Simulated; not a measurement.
# Cl₂FH₃MoO₃: trial inputs and their diagnosis

5 inputs were typed for Cl₂FH₃MoO₃. Each is run as it stands; the log then has to tell whether the result can be used.

Program: an electronic-structure code, Gaussian basis. Level of theory: the settings change from run to run. These are calculated values, not measurements.

## Step 1: The geometry

The geometry comes from an earlier relaxation with PBE0-D4 in a triple-zeta def2 set; it is a stationary point, not always the lowest conformer. Mo takes a core potential in def2 sets; no spin-orbit term is included.

SMILES `[OH][Mo]([OH])([OH])([F])([Cl])[Cl]`, 10 atoms, charge 0, spin multiplicity 1.

Atoms are counted from 1 here; the program's logs count them from 0.

Bond lengths: O1–Mo2 1.845 Å, O1–H8 0.965 Å, Mo2–O3 1.855 Å, Mo2–O4 1.838 Å, Mo2–F5 1.866 Å, Mo2–Cl6 2.331 Å, Mo2–Cl7 2.357 Å, O3–H9 0.965 Å, O4–H10 0.963 Å. Angles: Mo2–O1–H8 121.3°, O1–Mo2–O3 93.6°, O1–Mo2–O4 94.0°, O1–Mo2–F5 99.9°, O1–Mo2–Cl6 165.3°, O1–Mo2–Cl7 81.2°, O3–Mo2–O4 91.8°, O3–Mo2–F5 81.9°, O3–Mo2–Cl6 101.0°, O3–Mo2–Cl7 166.7°, O4–Mo2–F5 165.1°, O4–Mo2–Cl6 83.9°, O4–Mo2–Cl7 100.8°, F5–Mo2–Cl6 84.1°, F5–Mo2–Cl7 86.9°, Cl6–Mo2–Cl7 84.9°, Mo2–O3–H9 119.2°, Mo2–O4–H10 126.0°.

## Step 2: Attempt 1

in.yaml

```yaml
crystal:
  periodic: [false, false, false]
  atoms:
    - {symbol: O, position_ang: [-0.733822, -1.607971, -0.269126]}
    - {symbol: Mo, position_ang: [-0.079441, 0.088389, 0.045661]}
    - {symbol: O, position_ang: [1.155558, -0.494377, 1.300387]}
    - {symbol: O, position_ang: [1.164347, -0.000184, -1.304275]}
    - {symbol: F, position_ang: [-1.043893, 0.522420, 1.583252]}
    - {symbol: Cl, position_ang: [0.387534, 2.370891, -0.013041]}
    - {symbol: Cl, position_ang: [-2.012067, 0.666026, -1.172796]}
    - {symbol: H, position_ang: [-1.506630, -1.751890, -0.829430]}
    - {symbol: H, position_ang: [0.910747, -0.501740, 2.234202]}
    - {symbol: H, position_ang: [1.757676, 0.708427, -1.574834]}
basis:
  gaussian: {orbitals: STO-3G, fitting: {mean_field: cc-pVTZ-jkfit}}
hamiltonian: {xc: {name: B2GP-PLYP}}
output: {forces: true}
```

On the command line:

```
dft run in.yaml --threads 4 --pin off --events-out ev --progress --plain --max-ram 11315MiB
```

The program printed:

```text
Functional definition: B2GP-PLYP
  name "B2GP-PLYP"
  cite "Karton, Tarnopolsky, Lamère, Schatz & Martin, J. Phys. Chem. A 112, 12868 (2008) doi:10.1021/jp801805p"
  cite "Becke, Phys. Rev. A 38, 3098 (1988) doi:10.1103/PhysRevA.38.3098"
  cite "Lee, Yang & Parr, Phys. Rev. B 37, 785 (1988) doi:10.1103/PhysRevB.37.785"
  parameter a = 0.65
  parameter c = 0.36
  exchange = (1 - a)*b88_x + a*exact_x
  correlation = (1 - c)*lyp_c + c*(mp2_os + mp2_ss)
Error: <dir> the basis set cc-pVTZ-JKFIT has no functions for Mo
```

Run time: 0.05 s. Hardware: 4 threads of Arm Neoverse V2, shared host.

Diagnosis: The program refused the input. The fitting set named has no entry for an element of this molecule. Cure: leave the fitting key out, or name a set that covers all elements and suits the basis.

## Step 3: Attempt 2

in.yaml

```yaml
crystal:
  periodic: [false, false, false]
  atoms:
    - {symbol: O, position_ang: [-0.733822, -1.607971, -0.269126]}
    - {symbol: Mo, position_ang: [-0.079441, 0.088389, 0.045661]}
    - {symbol: O, position_ang: [1.155558, -0.494377, 1.300387]}
    - {symbol: O, position_ang: [1.164347, -0.000184, -1.304275]}
    - {symbol: F, position_ang: [-1.043893, 0.522420, 1.583252]}
    - {symbol: Cl, position_ang: [0.387534, 2.370891, -0.013041]}
    - {symbol: Cl, position_ang: [-2.012067, 0.666026, -1.172796]}
    - {symbol: H, position_ang: [-1.506630, -1.751890, -0.829430]}
    - {symbol: H, position_ang: [0.910747, -0.501740, 2.234202]}
    - {symbol: H, position_ang: [1.757676, 0.708427, -1.574834]}
basis:
  gaussian: {orbitals: def2-SVP, fitting: {mean_field: cc-pVTZ-jkfit}}
hamiltonian: {xc: {name: r2SCAN}, dispersion: d3bj, pseudopotentials: {relativity: scalar}}
output: {forces: true}
```

Launched as before.

The program printed:

```text
Warning: the engine holds no damping parameters fitted to this dispersion correction and functional, so the run takes those fitted to r2scan beside the three-body term, which d3bj leaves out (hamiltonian.dispersion, under Limitations)
Functional definition: r2SCAN
  name "r2SCAN"
  cite "Furness, Kaplan, Ning, Perdew & Sun, J. Phys. Chem. Lett. 11, 8208 (2020) doi:10.1021/acs.jpclett.0c02405"
  cite "Furness, Kaplan, Ning, Perdew & Sun, J. Phys. Chem. Lett. 11, 9248 (2020) doi:10.1021/acs.jpclett.0c03077"
  parent r2scan
  parameter k0 = 0.174
  parameter k1 = 0.065
  parameter a1 = 4.9479
  exchange = r2scan_x(k0 = k0, k1 = k1, a1 = a1)
  correlation = r2scan_c
Error: <dir> the basis set cc-pVTZ-JKFIT has no functions for Mo
```

Run time: 0.25 s. Hardware: 4 threads of Arm Neoverse V2, shared host.

Diagnosis: Refused before any calculation. The fitting set named has no entry for an element of this molecule. Cure: leave the fitting key out, or name a set that covers all elements and suits the basis.

## Step 4: Attempt 3

in.yaml

```yaml
crystal:
  periodic: [false, false, false]
  atoms:
    - {symbol: O, position_ang: [-0.831858, -1.704719, -0.472271]}
    - {symbol: Mo, position_ang: [-0.207073, -0.162821, 0.086381]}
    - {symbol: O, position_ang: [1.330487, -0.408196, 1.416063]}
    - {symbol: O, position_ang: [1.085317, 0.295441, -1.225179]}
    - {symbol: F, position_ang: [-0.898393, 0.583839, 1.470889]}
    - {symbol: Cl, position_ang: [0.288958, 2.652377, -0.162715]}
    - {symbol: Cl, position_ang: [-1.995505, 0.843681, -1.202127]}
    - {symbol: H, position_ang: [-1.812847, -1.595293, -0.791127]}
    - {symbol: H, position_ang: [0.917736, -0.655684, 2.277761]}
    - {symbol: H, position_ang: [1.964344, 0.942222, -1.685439]}
basis:
  gaussian: {orbitals: def2-SVP}
hamiltonian: {xc: {name: HF}}
correlation: {method: mp2, frozen_orbitals: {O: 0}}
```

Same command.

The program printed:

```text
Functional definition: HF
  name "HF"
  cite "Fock, Z. Phys. 61, 126 (1930) doi:10.1007/BF01340294"
  parent pbe
  exchange = exact_x
  correlation = 0
Error: "frozen_orbitals" has no count for Mo
```

Run time: 0.05 s. Hardware: 4 threads of Arm Neoverse V2, shared host.

Diagnosis: The program refused the input. Frozen orbitals are typed for one element alone, and the program wants a count for each. Its coordinates are also moved off the relaxed structure (shortest distance 0.99 Å, against 0.96 Å), and have to be restored too. Cure: leave frozen_orbitals out, or give every element a count that its core really has.

## Step 5: Attempt 4

in.yaml

```yaml
crystal:
  periodic: [false, false, false]
  atoms:
    - {symbol: O, position_ang: [-0.733822, -1.607971, -0.269126]}
    - {symbol: Mo, position_ang: [-0.079441, 0.088389, 0.045661]}
    - {symbol: O, position_ang: [1.155558, -0.494377, 1.300387]}
    - {symbol: O, position_ang: [1.164347, -0.000184, -1.304275]}
    - {symbol: F, position_ang: [-1.043893, 0.522420, 1.583252]}
    - {symbol: Cl, position_ang: [0.387534, 2.370891, -0.013041]}
    - {symbol: Cl, position_ang: [-2.012067, 0.666026, -1.172796]}
    - {symbol: H, position_ang: [-1.506630, -1.751890, -0.829430]}
    - {symbol: H, position_ang: [0.910747, -0.501740, 2.234202]}
    - {symbol: H, position_ang: [1.757676, 0.708427, -1.574834]}
basis:
  gaussian: {orbitals: cc-pVTZ-DK, point_charges: [{charge: 0.50, position_ang: [4.974, -0.092, -0.711]}]}
magnetization: {spin_polarized: true, initial_magnetization: 1}
hamiltonian: {xc: {name: B2PLYP}}
accuracy: high
```

The command is unchanged.

The program printed:

```text
Error: a molecule whose nuclei and cores have a total charge of 112 cannot have a net charge of 0 together with 1 unpaired electrons
```

Run time: 0.05 s. Hardware: 4 threads of Arm Neoverse V2, shared host.

What is wrong: The program refused the input. The number of unpaired electrons doesn't fit the electron count. Fix: make charge and initial_magnetization agree: an even electron count takes an even number of unpaired electrons, and remove the point charge.

## Step 6: Attempt 5

in.yaml

```yaml
crystal:
  periodic: [false, false, false]
  atoms:
    - {symbol: O, position_ang: [-1.386722, -3.038625, -0.508575]}
    - {symbol: Mo, position_ang: [-0.150121, 0.167030, 0.086287]}
    - {symbol: O, position_ang: [2.183688, -0.934238, 2.457377]}
    - {symbol: O, position_ang: [2.200298, -0.000348, -2.464724]}
    - {symbol: F, position_ang: [-1.972672, 0.987231, 2.991913]}
    - {symbol: Cl, position_ang: [0.732333, 4.480337, -0.024644]}
    - {symbol: Cl, position_ang: [-3.802257, 1.258608, -2.216264]}
    - {symbol: H, position_ang: [-2.847120, -3.310595, -1.567396]}
    - {symbol: H, position_ang: [1.721064, -0.948152, 4.222032]}
    - {symbol: H, position_ang: [3.321528, 1.338733, -2.976006]}
basis:
  gaussian: {orbitals: def2-TZVPD}
hamiltonian: {xc: {name: r2SCAN0}}
output: {forces: true}
```

Launched as before.

The program printed:

```text
Functional definition: r2SCAN0
  name "r2SCAN0"
  cite "Bursch, Neugebauer, Ehlert & Grimme, J. Chem. Phys. 156, 134105 (2022) doi:10.1063/5.0086040"
  cite "Furness, Kaplan, Ning, Perdew & Sun, J. Phys. Chem. Lett. 11, 8208 (2020) doi:10.1021/acs.jpclett.0c02405"
  cite "Furness, Kaplan, Ning, Perdew & Sun, J. Phys. Chem. Lett. 11, 9248 (2020) doi:10.1021/acs.jpclett.0c03077"
  parent r2scan
  parameter a = 0.25
  parameter k0 = 0.174
  parameter k1 = 0.065
  parameter a1 = 4.9479
  exchange = (1 - a)*r2scan_x(k0 = k0, k1 = k1, a1 = a1) + a*exact_x
  correlation = r2scan_c
1896 factors; their error is unknown
mean field evaluation 1: about -35635.9051 eV, gradient 1.6e2 eV
mean field evaluation 2: about -33298.2914 eV, gradient 8.3e2 eV
mean field evaluation 4: about -34703.9898 eV, gradient 4.7e2 eV
mean field evaluation 8: about -35763.3711 eV, gradient 2.0e1 eV
mean field evaluation 16: about -35766.2431 eV, gradient 4.5e-1 eV
mean field evaluation 32: about -35766.7459 eV, gradient 1.1e0 eV
Error: SIGTERM received: run cancelled behind 51 evaluations of the mean field
```

Wall time 92 s (4 threads of Arm Neoverse V2, shared host).

**Diagnosis.** Time ran out. The coordinates are in bohr but typed as ångström. The shortest distance is 1.82 Å (O4–H10), against 0.96 Å in the relaxed molecule. To mend it, take the coordinates from the file in ångström.

## Step 7: Summary

| attempt | level | ended | cause | time |
| --- | --- | --- | --- | --- |
| 1 | B2GP-PLYP/STO-3G | refused | the fitting set named has no entry for an element of this molecule | 0.05 s |
| 2 | r2SCAN/def2-SVP | refused | the fitting set named has no entry for an element of this molecule | 0.25 s |
| 3 | MP2/def2-SVP | refused | frozen orbitals are typed for one element alone, and the program wants a count for each | 0.05 s |
| 4 | B2PLYP/cc-pVTZ-DK | refused | the number of unpaired electrons doesn't fit the electron count | 0.05 s |
| 5 | r2SCAN0/def2-TZVPD | timeout | the coordinates are in bohr but typed as ångström | 92 s |

In words: 4 refused, 1 timeout. A refusal costs next to no computing time.
